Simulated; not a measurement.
# Zr2Au: a hydrostatic pressure series

Aim: relax Zr2Au at pressures from -3 to 3 GPa within the symmetry of the start, and follow volume, cell shape and gap.

Program: an electronic-structure code. Level of theory: DFT PBE, scalar-relativistic, plane waves, PAW. These are calculated values, not measurements.

1 further run of the same task is left out (set aside as unsound or not needed).

## (1) The starting structure

It takes space group I4/mmm (No. 139, tetragonal). The conventional cell has a = 3.309 Å, b = 3.309 Å, c = 11.685 Å, α = 90.00°, β = 90.00°, γ = 90.00°. Around Zr (site symmetry 4mm) lie 4 Au at 3.00 Å and 8 Zr at 3.14 to 3.31 Å. Around Au (site symmetry 4/mmm) lie 8 Zr at 3.00 Å and 4 Au at 3.31 Å.

Coordinates:

```xyz
3
Lattice="-1.6543 1.6543 5.8424 1.6543 -1.6543 5.8424 1.6543 1.6543 -5.8424" Properties=species:S:1:pos:R:3 pbc="T T T"
Zr    0.0000    0.0000    3.9681
Zr    0.0000    0.0000    7.7168
Au    0.0000    0.0000    0.0000
```

It is the result of an earlier relaxation at this level (volume 21.32 Å³/atom; gap on the mesh: none (metal)).

## (2) Relaxing at -3 GPa

File input.yaml:

```yaml
crystal:
  lattice:
    - [-1.6699751027, 1.6699751027, 5.8979029802]
    - [1.6699751027, -1.6699751027, 5.8979029802]
    - [1.6699751027, 1.6699751027, -5.8979029802]
  atoms:
    - { symbol: Zr, position: [0.3395919693, 0.3395919693, 0.0] }
    - { symbol: Zr, position: [0.6604080307, 0.6604080307, 0.0] }
    - { symbol: Au, position: [0.0, 0.0, 0.0] }
basis:
  ecutwfc: 420
kpoints:
  mp_grid: { grid: [18, 18, 18] }
hamiltonian:
  xc: pbe
scf:
  occupations: { method: gaussian, width: 0.1 }
output:
  forces: true
  stress: true
  eigenvalues: true
relax:
  adjacent_minimum: "off"
  f_tol: 0.008
  max_steps: 50
  cell: { stress_tol: 0.08, p_target: -3.0 }
```

Standard output:

```text
Warning: RAYON_NUM_THREADS=1 ignored (pool sized by the plan → 1); use --threads N
basis.fft_grid_basis auto: the FFT boxes are laid along the combinations [[1, 0, 1], [0, 1, 1], [0, 0, 1]] of the cell's own vectors, 3.340, 3.340 and 6.353 Å long. The dense box has 24×24×45 points. Along the cell's own vectors, as sized, it would have 45×45×45, 3.52 times as many. Of the 16 symmetry operations that the crystal satisfies within crystal.symmetry.tolerance (time reversal apart; of a slab, those that keep its plane) the dense box along the cell's own vectors carries 16, and the one as laid loses 12 of those. basis.fft_grid_basis: typed keeps the cell's own vectors: state it where this run's energies or levels are differenced outside the engine with another run's, or held beside a run that keeps those vectors.
Engine: dft, x86_64-unknown-linux-gnu
Pseudopotentials: kind: paw
Pseudopotential: Zr, paw, valence charge 12, recommended cutoff 420 eV (normal), Zr.paw
Pseudopotential: Au, paw, valence charge 19, recommended cutoff 420 eV (normal), Au.paw
Functional definition: PBE
  parameter kappa = 0.804
  parameter beta = 0.06672455060314922
  exchange = pbe_x(kappa = kappa, mu = beta*pi^2/3)
  correlation = pbe_c(beta = beta)
Crystal: 3 atoms, lattice volume = 65.793 Å³
Basis set: ecut = 420 eV, 1311 PW (Γ), FFT grids on a1+a3, a2+a3, a3, exchange–correlation on 48×48×90 points (8 copies of the dense FFT grid, shifted against one another)
Bands: 26, of which v1, the nominal top of the filled ones, is band 22 counted from 1 (21 counted from 0)
Symmetry: 16 space group operations
Space group: I4/mmm (ITA 139), of the structure as read, at distance tolerance 4.0e-5 Å
k-points: 480 of 5832
Non-local potential: Zr, projectors of the file, l = 0: 3, l = 1: 2, l = 2: 2, l = 3: 2
Non-local potential: Au, projectors of the file, l = 0: 3, l = 1: 2, l = 2: 2, l = 3: 1
PAW form: soft (Blöchl's): semilocal exchange-correlation on the pseudo side does not see the compensation charge
PAW one-centre angular grid: Zr, 590 points (default); XC on 64 Gauss nodes
PAW one-centre angular grid: Au, 590 points (default); XC on 64 Gauss nodes
Initial density: superposition of atomic densities (neutral atoms: chi_scale 0, normalization atom), corrected by the library's trained network
Initial wavefunctions: pseudopotential atomic-orbital guess
Functional: x = pbe(κ = 0.804, μ = 0.2195149727645171), c = pbe(β = 0.06672455060314922)
SCF iter   1: F=—  HF=-21518.276348 eV  |F-HF|=—  |Δ(HF+E_count)|=         —  Δρ=4.26e-3  dr2=1.00e-2  ethr=1.77e-3  ⟨swp⟩=3.7  Hψ=42486  notcnv=0
preconditioner: auto → Kerker (q_TF=auto, 2.542 Å⁻¹)  [metal: Δε(μ)=0.006 eV  Ē_g=4.886 eV  σ=0.100 eV  W_gap=0.03  n_scr=20 (ndim 8)  ℏωp=20.0 eV  f_vac=0.000  D(μ)=1.45/eV (n_scr^D=10)]
SCF iter   2: F=—  HF=-21518.278070 eV  |F-HF|=—  |Δ(HF+E_count)|=   1.72e-3  Δρ=2.58e-3  dr2=4.39e-3  ethr=2.33e-5  ⟨swp⟩=1.8  Hψ=17200  notcnv=0
SCF iter   3: F=—  HF=-21518.278346 eV  |F-HF|=—  |Δ(HF+E_count)|=   2.77e-4  Δρ=3.38e-4  dr2=6.43e-5  ethr=1.02e-5  ⟨swp⟩=2.1  Hψ=15165  notcnv=0
SCF iter   4: F=—  HF=-21518.278342 eV  |F-HF|=—  |Δ(HF+E_count)|=   4.09e-6  Δρ=1.30e-4  dr2=1.52e-5  ethr=1.50e-7  ⟨swp⟩=2.5  Hψ=20998  notcnv=0
SCF iter   5: F=—  HF=-21518.278340 eV  |F-HF|=—  |Δ(HF+E_count)|=   2.22e-6  Δρ=3.88e-5  dr2=8.51e-7  ethr=3.53e-8  ⟨swp⟩=2.0  Hψ=16223  notcnv=0
SCF iter   6: F=-21518.278340 eV  HF=-21518.278340 eV  |F-HF|=4.10e-9  |Δ(HF+E_count)|=   1.73e-7  Δρ=9.90e-6  dr2=6.32e-8  ethr=2.33e-10  ⟨swp⟩=5.5  Hψ=50757  notcnv=0
SCF 1 converged in 6 iterations: F = -21518.278340 eV  dr2 = 6.32e-8
relax step   1: F+E_penalty+E_count = -21518.27834028 eV  Δ(F+E_penalty+E_count) = +0.000e0 eV  max|allowed force component| = 6.640e-4 eV/Å  Δτ_max = 0.0000 Å  P = -3.212 GPa  Ω = 65.793 Å³  (6 SCF iters, dr2 threshold 1.00e-7 eV, accepted)
Crystal: 3 atoms, lattice volume = 65.472 Å³
Basis set: ecut = 420 eV, 1295 PW (Γ), FFT grids on a1+a3, a2+a3, a3, exchange–correlation on 48×48×90 points (8 copies of the dense FFT grid, shifted against one another)
Initial density: handed on by an earlier stage of this run
Initial wavefunctions: those handed on with the density
iter 1 solved again at ethr=8.35e-6 eV; its pass at ethr=3.10e-3 eV (dr2=3.59e-3 eV) is discarded
SCF iter   1: F=—  HF=-21518.284997 eV  |F-HF|=—  |Δ(HF+E_count)|=         —  Δρ=1.18e-3  dr2=3.85e-3  ethr=8.35e-6  ⟨swp⟩=1.0  Hψ=51607  notcnv=0
preconditioner: auto → Kerker (q_TF=auto, 2.544 Å⁻¹)  [metal: Δε(μ)=0.004 eV  Ē_g=4.855 eV  σ=0.100 eV  W_gap=0.02  n_scr=20 (ndim 8)  ℏωp=20.0 eV  f_vac=0.000  D(μ)=1.46/eV (n_scr^D=10)]
SCF iter   2: F=—  HF=-21518.284469 eV  |F-HF|=—  |Δ(HF+E_count)|=   5.28e-4  Δρ=4.69e-4  dr2=8.61e-4  ethr=8.35e-6  ⟨swp⟩=1.2  Hψ=12611  notcnv=0
SCF iter   3: F=—  HF=-21518.284334 eV  |F-HF|=—  |Δ(HF+E_count)|=   1.35e-4  Δρ=1.95e-4  dr2=1.13e-4  ethr=2.00e-6  ⟨swp⟩=2.0  Hψ=13750  notcnv=0
SCF iter   4: F=—  HF=-21518.284308 eV  |F-HF|=—  |Δ(HF+E_count)|=   2.57e-5  Δρ=3.92e-5  dr2=2.18e-6  ethr=2.62e-7  ⟨swp⟩=2.0  Hψ=16277  notcnv=0
SCF iter   5: F=-21518.284308 eV  HF=-21518.284308 eV  |F-HF|=4.64e-8  |Δ(HF+E_count)|=   2.98e-7  Δρ=8.36e-6  dr2=8.79e-8  ethr=2.82e-10  ⟨swp⟩=3.4  Hψ=51059  notcnv=0
SCF 2 converged in 5 iterations: F = -21518.284308 eV  dr2 = 8.79e-8
relax step   2: F+E_penalty+E_count = -21518.28430758 eV  Δ(F+E_penalty+E_count) = -5.967e-3 eV  max|allowed force component| = 8.565e-3 eV/Å  Δτ_max = 0.0006 Å  P = -2.685 GPa  Ω = 65.472 Å³  energy of the carried Pulay correction = +6.013e-5 eV  (5 SCF iters, dr2 threshold 1.21e-7 eV, rejected (line search))
Crystal: 3 atoms, lattice volume = 65.663 Å³
iter 1 solved again at ethr=3.19e-6 eV; its pass at ethr=3.10e-3 eV (dr2=1.37e-3 eV) is discarded
SCF iter   1: F=—  HF=-21518.281152 eV  |F-HF|=—  |Δ(HF+E_count)|=         —  Δρ=7.16e-4  dr2=1.48e-3  ethr=3.19e-6  ⟨swp⟩=1.0  Hψ=51650  notcnv=0
preconditioner: auto → Kerker (q_TF=auto, 2.542 Å⁻¹)  [metal: Δε(μ)=0.004 eV  Ē_g=4.885 eV  σ=0.100 eV  W_gap=0.02  n_scr=20 (ndim 8)  ℏωp=20.0 eV  f_vac=0.000  D(μ)=1.46/eV (n_scr^D=10)]
SCF iter   2: F=—  HF=-21518.280956 eV  |F-HF|=—  |Δ(HF+E_count)|=   1.96e-4  Δρ=2.94e-4  dr2=3.45e-4  ethr=3.19e-6  ⟨swp⟩=1.2  Hψ=12589  notcnv=0
SCF iter   3: F=—  HF=-21518.280901 eV  |F-HF|=—  |Δ(HF+E_count)|=   5.49e-5  Δρ=1.18e-4  dr2=4.28e-5  ethr=8.01e-7  ⟨swp⟩=2.0  Hψ=13753  notcnv=0
SCF iter   4: F=—  HF=-21518.280891 eV  |F-HF|=—  |Δ(HF+E_count)|=   1.00e-5  Δρ=2.39e-5  dr2=8.20e-7  ethr=9.95e-8  ⟨swp⟩=2.0  Hψ=16132  notcnv=0
SCF iter   5: F=—  HF=-21518.280886 eV  |F-HF|=—  |Δ(HF+E_count)|=   5.25e-6  Δρ=5.03e-6  dr2=3.17e-8  ethr=1.91e-9  ⟨swp⟩=2.1  Hψ=16403  notcnv=0
SCF iter   6: F=—  HF=-21518.280886 eV  |F-HF|=—  |Δ(HF+E_count)|=   5.37e-9  Δρ=1.17e-6  dr2=1.02e-9  ethr=7.38e-11  ⟨swp⟩=2.0  Hψ=16934  notcnv=0
SCF iter   7: F=—  HF=-21518.280886 eV  |F-HF|=—  |Δ(HF+E_count)|=  8.73e-11  Δρ=4.16e-7  dr2=1.63e-10  ethr=1.00e-12  ⟨swp⟩=4.9  Hψ=46134  notcnv=0
SCF iter   8: F=-21518.280886 eV  HF=-21518.280886 eV  |F-HF|=7.28e-12  |Δ(HF+E_count)|=  2.18e-11  Δρ=9.15e-8  dr2=7.33e-12  ethr=1.00e-12  ⟨swp⟩=4.4  Hψ=39642  notcnv=0
SCF 3 converged in 8 iterations: F = -21518.280886 eV  dr2 = 7.33e-12
relax step   3: F+E_penalty+E_count = -21518.28088569 eV  Δ(F+E_penalty+E_count) = -2.545e-3 eV  max|allowed force component| = 2.328e-4 eV/Å  Δτ_max = 0.0000 Å  P = -3.000 GPa  Ω = 65.663 Å³  energy of the carried Pulay correction = +2.435e-5 eV  (8 SCF iters, accepted)
Initial wavefunctions: pseudopotential atomic-orbital guess (no wavefunctions were taken with the density)
iter 1 solved again at ethr=2.49e-8 eV; its pass at ethr=3.10e-3 eV (dr2=1.07e-5 eV) is discarded
SCF iter   1: F=—  HF=-21518.280861 eV  |F-HF|=—  |Δ(HF+E_count)|=         —  Δρ=3.35e-6  dr2=1.21e-9  ethr=2.49e-8  ⟨swp⟩=3.0  Hψ=81150  notcnv=0
preconditioner: auto → Kerker (q_TF=auto, 2.542 Å⁻¹)  [metal: Δε(μ)=0.005 eV  Ē_g=4.869 eV  σ=0.100 eV  W_gap=0.03  n_scr=20 (ndim 8)  ℏωp=20.0 eV  f_vac=0.000  D(μ)=1.46/eV (n_scr^D=10)]
SCF iter   2: F=—  HF=-21518.280860 eV  |F-HF|=—  |Δ(HF+E_count)|=   6.23e-7  Δρ=1.84e-6  dr2=3.35e-10  ethr=2.82e-12  ⟨swp⟩=3.0  Hψ=31446  notcnv=0
SCF iter   3: F=-21518.280860 eV  HF=-21518.280860 eV  |F-HF|=1.46e-11  |Δ(HF+E_count)|=  3.31e-10  Δρ=2.27e-7  dr2=5.42e-12  ethr=1.00e-12  ⟨swp⟩=3.1  Hψ=45583  notcnv=0
SCF 4 converged in 3 iterations: F = -21518.280860 eV  dr2 = 5.42e-12
relax step   4: F+E_penalty+E_count = -21518.28086043 eV  Δ(F+E_penalty+E_count) = +2.526e-5 eV  max|allowed force component| = 2.370e-4 eV/Å  Δτ_max = 0.0000 Å  P = -3.000 GPa  Ω = 65.663 Å³  stress off target by 6.56e-3 GPa  SCF on the basis re-selected at this cell (its energy is not comparable with the rows above)  (3 SCF iters)
basis re-selected at this cell: Δ(F+E_penalty+E_count) = +2.526e-5 eV, ΔP = +0.000 GPa vs the last step (what re-selecting the basis moved, of the pressure what is left beyond the Pulay correction that the steps carried, after the strain that the cell walked since its last selection, with what the two solves' SCF thresholds leave and, on support functions, any second-order correction that the steps lacked; it is no measure of the basis error at this ecutwfc). This SCF's stress stands 6.56e-3 GPa from its target on what of the cell is left free (relax.cell.stress_tol is 8.00e-2 GPa) and its largest allowed force component is 2.37e-4 eV/Å (relax.f_tol is 8.00e-3 eV/Å): within both
SCF converged after 3 iterations
Free energy (F): -21518.280860 eV
Harris-Foulkes:  -21518.280860 eV  (|F-HF|=1.46e-11)
Internal energy: -21518.273548 eV  (E = F + TS)
E sigma→0 (E₀):  -21518.277204 eV
Entropy (-TS):   -0.007313 eV (-2.438 meV/atom)
Fermi energy:    15.389367 eV
--- Per-component energies (eV) ---
  E_band       = -485.644900
  E_kinetic    = 1266.307496
  E_local      = -3604.201617  (includes V_loc(G=0)·N_el)
  E_nonlocal   = 230.556397
  E_hartree    = 1399.402806
  E_xc         = -551.189976
  E_vxc        = -656.831580  (∫ρ·V_xc dr)
  E_paw        = -15612.917870  (= ΣΔE_a)
  E_vpaw       = -520.282647  (= ΣTr[D̂ρ^β])
  E_aug_tail   = 0.001468  (compensation charges beyond the density's cutoff)
  E_ewald      = -4646.232251
  E_smearing   = -0.007313  (= −TS)
  E_closure    = 0.000000  (closes the sum)
  Σ components = -21518.280860   (vs F -21518.280860, Δ=0.00e0)
--- Forces (eV/Å), atoms counted from 1 ---
  atom   1  Zr    -0.00000000    -0.00000000    -0.00023703
  atom   2  Zr    -0.00000000    -0.00000000     0.00023703
  atom   3  Au    -0.00000000     0.00000000     0.00000000
  max |Σ_I F_I| component: 4.34e-18 eV/Å
--- Stress (GPa, compression-positive) ---
       -3.003686       0.000000       0.000000
        0.000000      -3.003686       0.000000
       -0.000000       0.000000      -2.993436
  P = ⅓ Tr σ = -3.0003 GPa (-30.003 kbar)
--- Band table (eV; the first three rows and the last of 480) ---
  k-point 0: bands = ["-90.7498", "-42.1609", "-42.1609", "-42.1267", "-33.7802", "-33.6735", "-11.9954", "-11.6744", "-11.6744", "-11.5208", "-11.4640", "-11.4640", "7.9429", "9.7229", "10.0186", "10.9144", "10.9144", "11.2753", "12.3056", "13.5897", "14.6104", "15.9677", "16.9405", "16.9405", "17.7223", "17.8300"]
  k-point 1: bands = ["-90.7498", "-42.1614", "-42.1614", "-42.1266", "-33.7769", "-33.6733", "-11.9912", "-11.6916", "-11.6858", "-11.5092", "-11.4787", "-11.4717", "8.0517", "9.7637", "10.0643", "10.8714", "10.8798", "11.2328", "12.4385", "13.6706", "14.5287", "15.9845", "16.6759", "16.9015", "17.2482", "17.8373"]
  k-point 2: bands = ["-90.7497", "-42.1630", "-42.1629", "-42.1263", "-33.7675", "-33.6730", "-11.9802", "-11.7285", "-11.7185", "-11.5191", "-11.4937", "-11.4885", "8.3681", "9.8853", "10.1901", "10.7655", "10.7879", "11.1068", "12.7956", "13.8880", "14.3288", "16.0215", "16.3123", "16.8164", "16.9108", "17.5918"]
  k-point 479: bands = ["-90.7498", "-42.1609", "-42.1609", "-42.1267", "-33.7764", "-33.6774", "-11.9343", "-11.6760", "-11.6760", "-11.5871", "-11.4623", "-11.4623", "8.5307", "9.6783", "10.0484", "10.7871", "10.9119", "10.9119", "11.2797", "14.0076", "14.7276", "15.4711", "16.2149", "16.2149", "18.1161", "18.1859"]
--- Relaxed structure (3 steps of the walk, 2 accepted, 1 SCFs on fresh bases) ---
  F+E_penalty+E_count = -21518.28086043 eV   max|allowed force component| = 2.370e-4 eV/Å   (the final SCF, on the basis selected at the relaxed cell)
  cell:  # Å, volume = 65.6627 Å³
    - [-1.66868052318066, 1.66868052318066, 5.89539110020446]
    - [1.66868052318066, -1.66868052318066, 5.89539110020446]
    - [1.66868052318066, 1.66868052318066, -5.89539110020446]
  atoms:
    - { symbol: Zr, position: [0.33959609330536034, 0.33959609330536034, 1.87706487188024e-38] }
    - { symbol: Zr, position: [0.6604039066946394, 0.6604039066946394, 1.87706487188024e-38] }
    - { symbol: Au, position: [3.829758701684972e-22, 3.8297587016849687e-22, -3.754129743760478e-38] }
```

Run time: 2 min. Hardware: 1 thread of an x86-64 CPU, shared host; peak memory 0.88 GiB.

Step by step:

```csv
step,E - E(step 1) (eV/cell),largest force component (eV/Å),pressure (GPa),volume (Å³)
1,0.0000,0.0007,-3.21,65.79
2,-0.0060,0.0086,-2.68,65.47
3,-0.0025,0.0002,-3.00,65.66
4,-0.0025,0.0002,-3.00,65.66
```

Step 1 is the start. Step 4 repeats the geometry before it on a plane-wave basis chosen anew for that cell, so its energy need not be comparable with the rows above.

Lengths and angles in the start's conventional setting:

«Before» is this run's own start.

|  | before | after | change |
| --- | --- | --- | --- |
| a (Å) | 3.340 | 3.337 | -0.1 % |
| b (Å) | 3.340 | 3.337 | -0.1 % |
| c (Å) | 11.796 | 11.791 | 0.0 % |
| volume (Å³/atom) | 21.93 | 21.89 | -0.2 % |
| shortest distance (Å) | 3.026 | 3.024 | -0.1 % |
| space group (0.01 Å) | I4/mmm | I4/mmm | same |

Forces and stress were held to the start's 16 operations: a distortion of lower symmetry was not tested.

Each run starts from the neighbouring pressure's cell, scaled by a guess. What is minimised is E + PV, not the energy in the table.

(Part 1 of 2 ends here.)
